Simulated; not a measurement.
# Al₂Cl₄F₂: single points with varied inputs

How do the results and run time of Al₂Cl₄F₂ respond when the settings are drawn wide?

Method: the settings change from run to run; program: unnamed code, Gaussian basis.

**1. The geometry**

The structure was relaxed beforehand with PBE0-D4 in a triple-zeta def2 set.

8 atoms, charge 0, spin multiplicity 1.

Atoms are counted from 1 here; the program's logs count them from 0.

Bond lengths: Cl1–Al2 2.066 Å, Al2–Cl3 2.066 Å, Al2–F4 1.808 Å, Al2–F8 1.807 Å, F4–Al5 1.807 Å, Al5–Cl6 2.066 Å, Al5–Cl7 2.066 Å, Al5–F8 1.808 Å. Angles: Cl1–Al2–Cl3 124.2°, Cl1–Al2–F4 111.0°, Cl1–Al2–F8 111.0°, Cl3–Al2–F4 110.9°, Cl3–Al2–F8 111.0°, F4–Al2–F8 80.4°, Al2–F4–Al5 99.6°, F4–Al5–Cl6 111.0°, F4–Al5–Cl7 111.0°, F4–Al5–F8 80.4°, Cl6–Al5–Cl7 124.2°, Cl6–Al5–F8 111.0°, Cl7–Al5–F8 110.9°, Al2–F8–Al5 99.6°.

**2. MP2/x2c-TZVPPall**

Set apart from the defaults: coordinates scaled by 1.25.

Contents of in.yaml:

```yaml
crystal:
  periodic: [false, false, false]
  atoms:
    - {symbol: Cl, position_ang: [-1.099567, -2.876225, 2.084287]}
    - {symbol: Al, position_ang: [0.454045, -1.598875, 0.464590]}
    - {symbol: Cl, position_ang: [2.645634, -2.561737, -0.504280]}
    - {symbol: F, position_ang: [0.738583, 0.539959, 1.135503]}
    - {symbol: Al, position_ang: [-0.454309, 1.598865, -0.464392]}
    - {symbol: Cl, position_ang: [-2.645330, 2.564160, 0.503270]}
    - {symbol: Cl, position_ang: [1.100867, 2.873908, -2.084442]}
    - {symbol: F, position_ang: [-0.739924, -0.540056, -1.134522]}
basis:
  gaussian: {orbitals: x2c-TZVPPall}
hamiltonian: {xc: {name: HF}}
correlation: {method: mp2}
output: {forces: true}
```

Launch:

```bash
> dft run in.yaml --threads 4 --pin off --events-out ev --progress --plain --max-ram 11315MiB
```

What it wrote (excerpt; [...] marks lines left out):

```text
Functional definition: HF
  name "HF"
  cite "Fock, Z. Phys. 61, 126 (1930) doi:10.1007/BF01340294"
  parent pbe
[...]
1915 factors; integrals over basis functions are off by at most 8.8e-4 eV
[...]
mean field -68782.98929404 eV, -2527.7282337712 hartree, gradient 2.5e-6 eV, S^2 0.000000; 0 other end points of the search recorded, 0 dependent functions left out
32 core orbitals not correlated: weight in the atoms' cores, before any rotation towards them, 1.000 or more for the frozen orbitals, at most 0.000 for the correlated occupied ones
reference -68782.98929404 eV, -2527.7282337712 hartree; 24, 24 occupied and 258, 258 virtual orbitals, 1915 factors
second order -38.90024097 eV of doubles, -0.00000000 eV of singles
[...]
Total energy: -68821.88953500 eV, -2529.1577912592 hartree
Relativity: scalar
Atom 0 at    -1.099567    -2.876225     2.084287 Å, force     2.248218     1.883788    -2.360664 eV/Å
Atom 1 at     0.454045    -1.598875     0.464590 Å, force    -0.088220     0.311170    -0.090791 eV/Å
Atom 2 at     2.645634    -2.561737    -0.504280 Å, force    -3.191050     1.426931     1.398798 eV/Å
Atom 3 at     0.738583     0.539959     1.135503 Å, force    -1.749878    -1.277063    -2.689281 eV/Å
Atom 4 at    -0.454309     1.598865    -0.464392 Å, force     0.088773    -0.311183     0.090294 eV/Å
Atom 5 at    -2.645330     2.564160     0.503270 Å, force     3.190245    -1.430576    -1.397034 eV/Å
Atom 6 at     1.100867     2.873908    -2.084442 Å, force    -2.250505    -1.880317     2.361195 eV/Å
Atom 7 at    -0.739924    -0.540056    -1.134522 Å, force     1.752418     1.277249     2.687483 eV/Å
Dipole moment:    -0.000314    -0.000003     0.000215 e Å
```

Wall time 20 s (4 threads of Intel Xeon Platinum 8259CL at 2.50GHz, shared host); peak memory 1.2 GiB.

Largest force 3.765 eV/Å, dipole 0.00 D.

**3. B3LYP/def2-SVPD**

Set apart from the defaults: atoms shaken by 0.15 Å, a point charge of 1.00 e beside it, D3(BJ) with three-body dispersion, relativity set to scalar.

Contents of in.yaml:

```yaml
crystal:
  periodic: [false, false, false]
  atoms:
    - {symbol: Cl, position_ang: [-0.870878, -2.265093, 1.694293]}
    - {symbol: Al, position_ang: [0.776011, -1.282381, 0.431928]}
    - {symbol: Cl, position_ang: [2.148225, -1.901648, -0.487152]}
    - {symbol: F, position_ang: [0.561329, 0.267802, 0.905517]}
    - {symbol: Al, position_ang: [-0.506187, 1.166095, -0.416123]}
    - {symbol: Cl, position_ang: [-2.299880, 2.314821, 0.331745]}
    - {symbol: Cl, position_ang: [0.878092, 2.292037, -1.427204]}
    - {symbol: F, position_ang: [-0.622620, -0.212168, -0.806760]}
basis:
  gaussian: {orbitals: def2-SVPD, point_charges: [{charge: 1.00, position_ang: [7.129, 0.040, 0.565]}]}
hamiltonian: {xc: {name: B3LYP}, dispersion: d3bjatm, pseudopotentials: {relativity: scalar}}
```

Same command.

What it wrote (excerpt; [...] marks lines left out):

```text
Functional definition: B3LYP
  name "B3LYP"
  cite "Stephens, Devlin, Chabalowski & Frisch, J. Phys. Chem. 98, 11623 (1994) doi:10.1021/j100096a001"
  cite "Becke, Phys. Rev. A 38, 3098 (1988) doi:10.1103/PhysRevA.38.3098"
  cite "Lee, Yang & Parr, Phys. Rev. B 37, 785 (1988) doi:10.1103/PhysRevB.37.785"
  cite "Vosko, Wilk & Nusair, Can. J. Phys. 58, 1200 (1980) doi:10.1139/p80-159"
[...]
1950 factors; their error is unknown
[...]
mean field -68868.51035220 eV, -2530.8710746903 hartree, gradient 4.1e-5 eV, S^2 0.000000; 0 other end points of the search recorded, 0 dependent functions left out
reference -68868.51066002 eV, -2530.8710860026 hartree; 56, 56 occupied and 146, 146 virtual orbitals, 1950 factors
Total energy: -68869.10369271 eV, -2530.8928795520 hartree
Relativity: scalar
```

It took 4.4 s on 4 threads of Intel Xeon Platinum 8259CL at 2.50GHz, shared host; peak memory 0.81 GiB.

**4. RPBE/pcseg-2**

Set apart from the defaults: D4 dispersion, high accuracy.

Contents of in.yaml:

```yaml
crystal:
  periodic: [false, false, false]
  atoms:
    - {symbol: Cl, position_ang: [-0.879654, -2.300980, 1.667430]}
    - {symbol: Al, position_ang: [0.363236, -1.279100, 0.371672]}
    - {symbol: Cl, position_ang: [2.116507, -2.049389, -0.403424]}
    - {symbol: F, position_ang: [0.590867, 0.431967, 0.908402]}
    - {symbol: Al, position_ang: [-0.363447, 1.279092, -0.371513]}
    - {symbol: Cl, position_ang: [-2.116264, 2.051328, 0.402616]}
    - {symbol: Cl, position_ang: [0.880694, 2.299126, -1.667554]}
    - {symbol: F, position_ang: [-0.591940, -0.432045, -0.907618]}
basis:
  gaussian: {orbitals: pcseg-2}
hamiltonian: {xc: {name: RPBE}, dispersion: d4}
accuracy: high
output: {forces: true}
```

Launched as before.

What it wrote (excerpt; [...] marks lines left out):

```text
Functional definition: RPBE
  name "RPBE"
  cite "Hammer, Hansen & Nørskov, Phys. Rev. B 59, 7413 (1999) doi:10.1103/PhysRevB.59.7413"
  cite "Perdew, Burke & Ernzerhof, Phys. Rev. Lett. 77, 3865 (1996) doi:10.1103/PhysRevLett.77.3865"
[...]
4560 factors; integrals over basis functions are off by at most 2.2e-8 eV
[...]
mean field -68729.81632310 eV, -2525.7741631311 hartree, gradient 5.4e-8 eV, S^2 0.000000; 0 other end points of the search recorded, 0 dependent functions left out
[...]
reference -68729.81632832 eV, -2525.7741633230 hartree; 56, 56 occupied and 208, 208 virtual orbitals, 4560 factors
Total energy: -68730.76744932 eV, -2525.8091163750 hartree
Atom 0 at    -0.879654    -2.300980     1.667430 Å, force    -0.170493    -0.148068     0.181461 eV/Å
Atom 1 at     0.363236    -1.279100     0.371672 Å, force     0.073808    -0.255148     0.075576 eV/Å
Atom 2 at     2.116507    -2.049389    -0.403424 Å, force     0.244660    -0.113440    -0.105497 eV/Å
Atom 3 at     0.590867     0.431967     0.908402 Å, force     0.313187     0.226960     0.480946 eV/Å
Atom 4 at    -0.363447     1.279092    -0.371513 Å, force    -0.073199     0.255165    -0.075719 eV/Å
Atom 5 at    -2.116264     2.051328     0.402616 Å, force    -0.244802     0.113494     0.105511 eV/Å
Atom 6 at     0.880694     2.299126    -1.667554 Å, force     0.170469     0.148045    -0.181314 eV/Å
Atom 7 at    -0.591940    -0.432045    -0.907618 Å, force    -0.313630    -0.227008    -0.480963 eV/Å
Dipole moment:    -0.000330    -0.000010     0.000229 e Å
```

It took 19 s on 4 threads of Intel Xeon Platinum 8259CL at 2.50GHz, shared host; peak memory 1.7 GiB.

Largest force 0.617 eV/Å, dipole 0.00 D.

**5. revPBE0/STO-3G**

Options: charge +1, multiplicity 2, restricted open-shell orbitals, atoms shaken by 0.08 Å, D3(BJ) with three-body dispersion.

Contents of in.yaml:

```yaml
crystal:
  periodic: [false, false, false]
  atoms:
    - {symbol: Cl, position_ang: [-0.878052, -2.327598, 1.794511]}
    - {symbol: Al, position_ang: [0.348784, -1.327273, 0.273730]}
    - {symbol: Cl, position_ang: [2.250772, -2.054498, -0.443952]}
    - {symbol: F, position_ang: [0.572358, 0.390245, 0.854560]}
    - {symbol: Al, position_ang: [-0.267061, 1.285880, -0.511610]}
    - {symbol: Cl, position_ang: [-2.086768, 2.141858, 0.382812]}
    - {symbol: Cl, position_ang: [0.799864, 2.364745, -1.565623]}
    - {symbol: F, position_ang: [-0.660390, -0.236488, -0.876225]}
basis:
  gaussian: {orbitals: STO-3G}
total_charge: 1
magnetization: {spin_polarized: false, initial_magnetization: 1}
hamiltonian: {xc: {name: revPBE0}, dispersion: d3bjatm}
```

Launched as before.

What it wrote (excerpt; [...] marks lines left out):

```text
Functional definition: revPBE0
  name "revPBE0"
  cite "Zhang & Yang, Phys. Rev. Lett. 80, 890 (1998) doi:10.1103/PhysRevLett.80.890"
  cite "Adamo & Barone, J. Chem. Phys. 110, 6158 (1999) doi:10.1063/1.478522"
  cite "Perdew, Burke & Ernzerhof, Phys. Rev. Lett. 77, 3865 (1996) doi:10.1103/PhysRevLett.77.3865"
[...]
733 factors; integrals over basis functions are off by at most 2.5e-5 eV
[...]
mean field -67930.82189727 eV, -2496.4116595598 hartree, gradient 3.8e-6 eV, S^2 0.750000; 22 other end points of the search recorded, 0 dependent functions left out
reference -67930.82192032 eV, -2496.4116604070 hartree; 56, 55 occupied and 8, 9 virtual orbitals, 733 factors
Total energy: -67931.43101157 eV, -2496.4340440974 hartree
```

It took 30 s on 4 threads of Intel Xeon Platinum 8259CL at 2.50GHz, shared host; peak memory 0.61 GiB.

**6. RPA/aug-cc-pVDZ**

Options: atoms shaken by 0.03 Å, density fitting with cc-pVTZ-jkfit.

Contents of in.yaml:

```yaml
crystal:
  periodic: [false, false, false]
  atoms:
    - {symbol: Cl, position_ang: [-0.877792, -2.279151, 1.696204]}
    - {symbol: Al, position_ang: [0.403070, -1.271956, 0.385143]}
    - {symbol: Cl, position_ang: [2.102021, -2.009724, -0.382851]}
    - {symbol: F, position_ang: [0.600805, 0.442302, 0.891215]}
    - {symbol: Al, position_ang: [-0.384129, 1.282668, -0.349694]}
    - {symbol: Cl, position_ang: [-2.099555, 2.125708, 0.428856]}
    - {symbol: Cl, position_ang: [0.853737, 2.265248, -1.661106]}
    - {symbol: F, position_ang: [-0.603936, -0.408278, -0.913024]}
basis:
  gaussian: {orbitals: aug-cc-pVDZ, fitting: {mean_field: cc-pVTZ-jkfit}}
hamiltonian: {xc: {name: HSE06}}
correlation: {method: rpa}
```

Same command.

What it wrote (excerpt; [...] marks lines left out):

```text
Functional definition: HSE06
  name "HSE06"
  cite "Heyd, Scuseria & Ernzerhof, J. Chem. Phys. 118, 8207 (2003) doi:10.1063/1.1564060"
  cite "Krukau, Vydrov, Izmaylov & Scuseria, J. Chem. Phys. 125, 224106 (2006) doi:10.1063/1.2404663"
  cite "Heyd & Scuseria, J. Chem. Phys. 120, 7274 (2004) doi:10.1063/1.1668634"
  cite "Ernzerhof & Perdew, J. Chem. Phys. 109, 3313 (1998) doi:10.1063/1.476928"
  cite "Perdew, Burke & Ernzerhof, Phys. Rev. Lett. 77, 3865 (1996) doi:10.1103/PhysRevLett.77.3865"
  parent pbe
[...]
  # The whole range is PBE's own exchange, as in plane waves. The composition of these papers is wPBEh.
[...]
884 factors; integrals over basis functions are off by at most 2.8e-1 eV
884 factors; integrals over basis functions are off by at most 2.3e-5 eV
[...]
mean field -68703.70852820 eV, -2524.8147193650 hartree, gradient 9.1e-6 eV, S^2 0.000000; 0 other end points of the search recorded, 0 dependent functions left out
32 core orbitals not correlated: weight in the atoms' cores, before any rotation towards them, 1.000 or more for the frozen orbitals, at most 0.000 for the correlated occupied ones
reference -68606.76224441 eV, -2521.2520091485 hartree; 24, 24 occupied and 152, 152 virtual orbitals, 884 factors
Total energy: -68649.38689917 eV, -2522.8184363187 hartree
```

Wall time 7.5 s (4 threads of Intel Xeon Platinum 8259CL at 2.50GHz, shared host); peak memory 1 GiB.

(Part 1 of 2 ends here.)
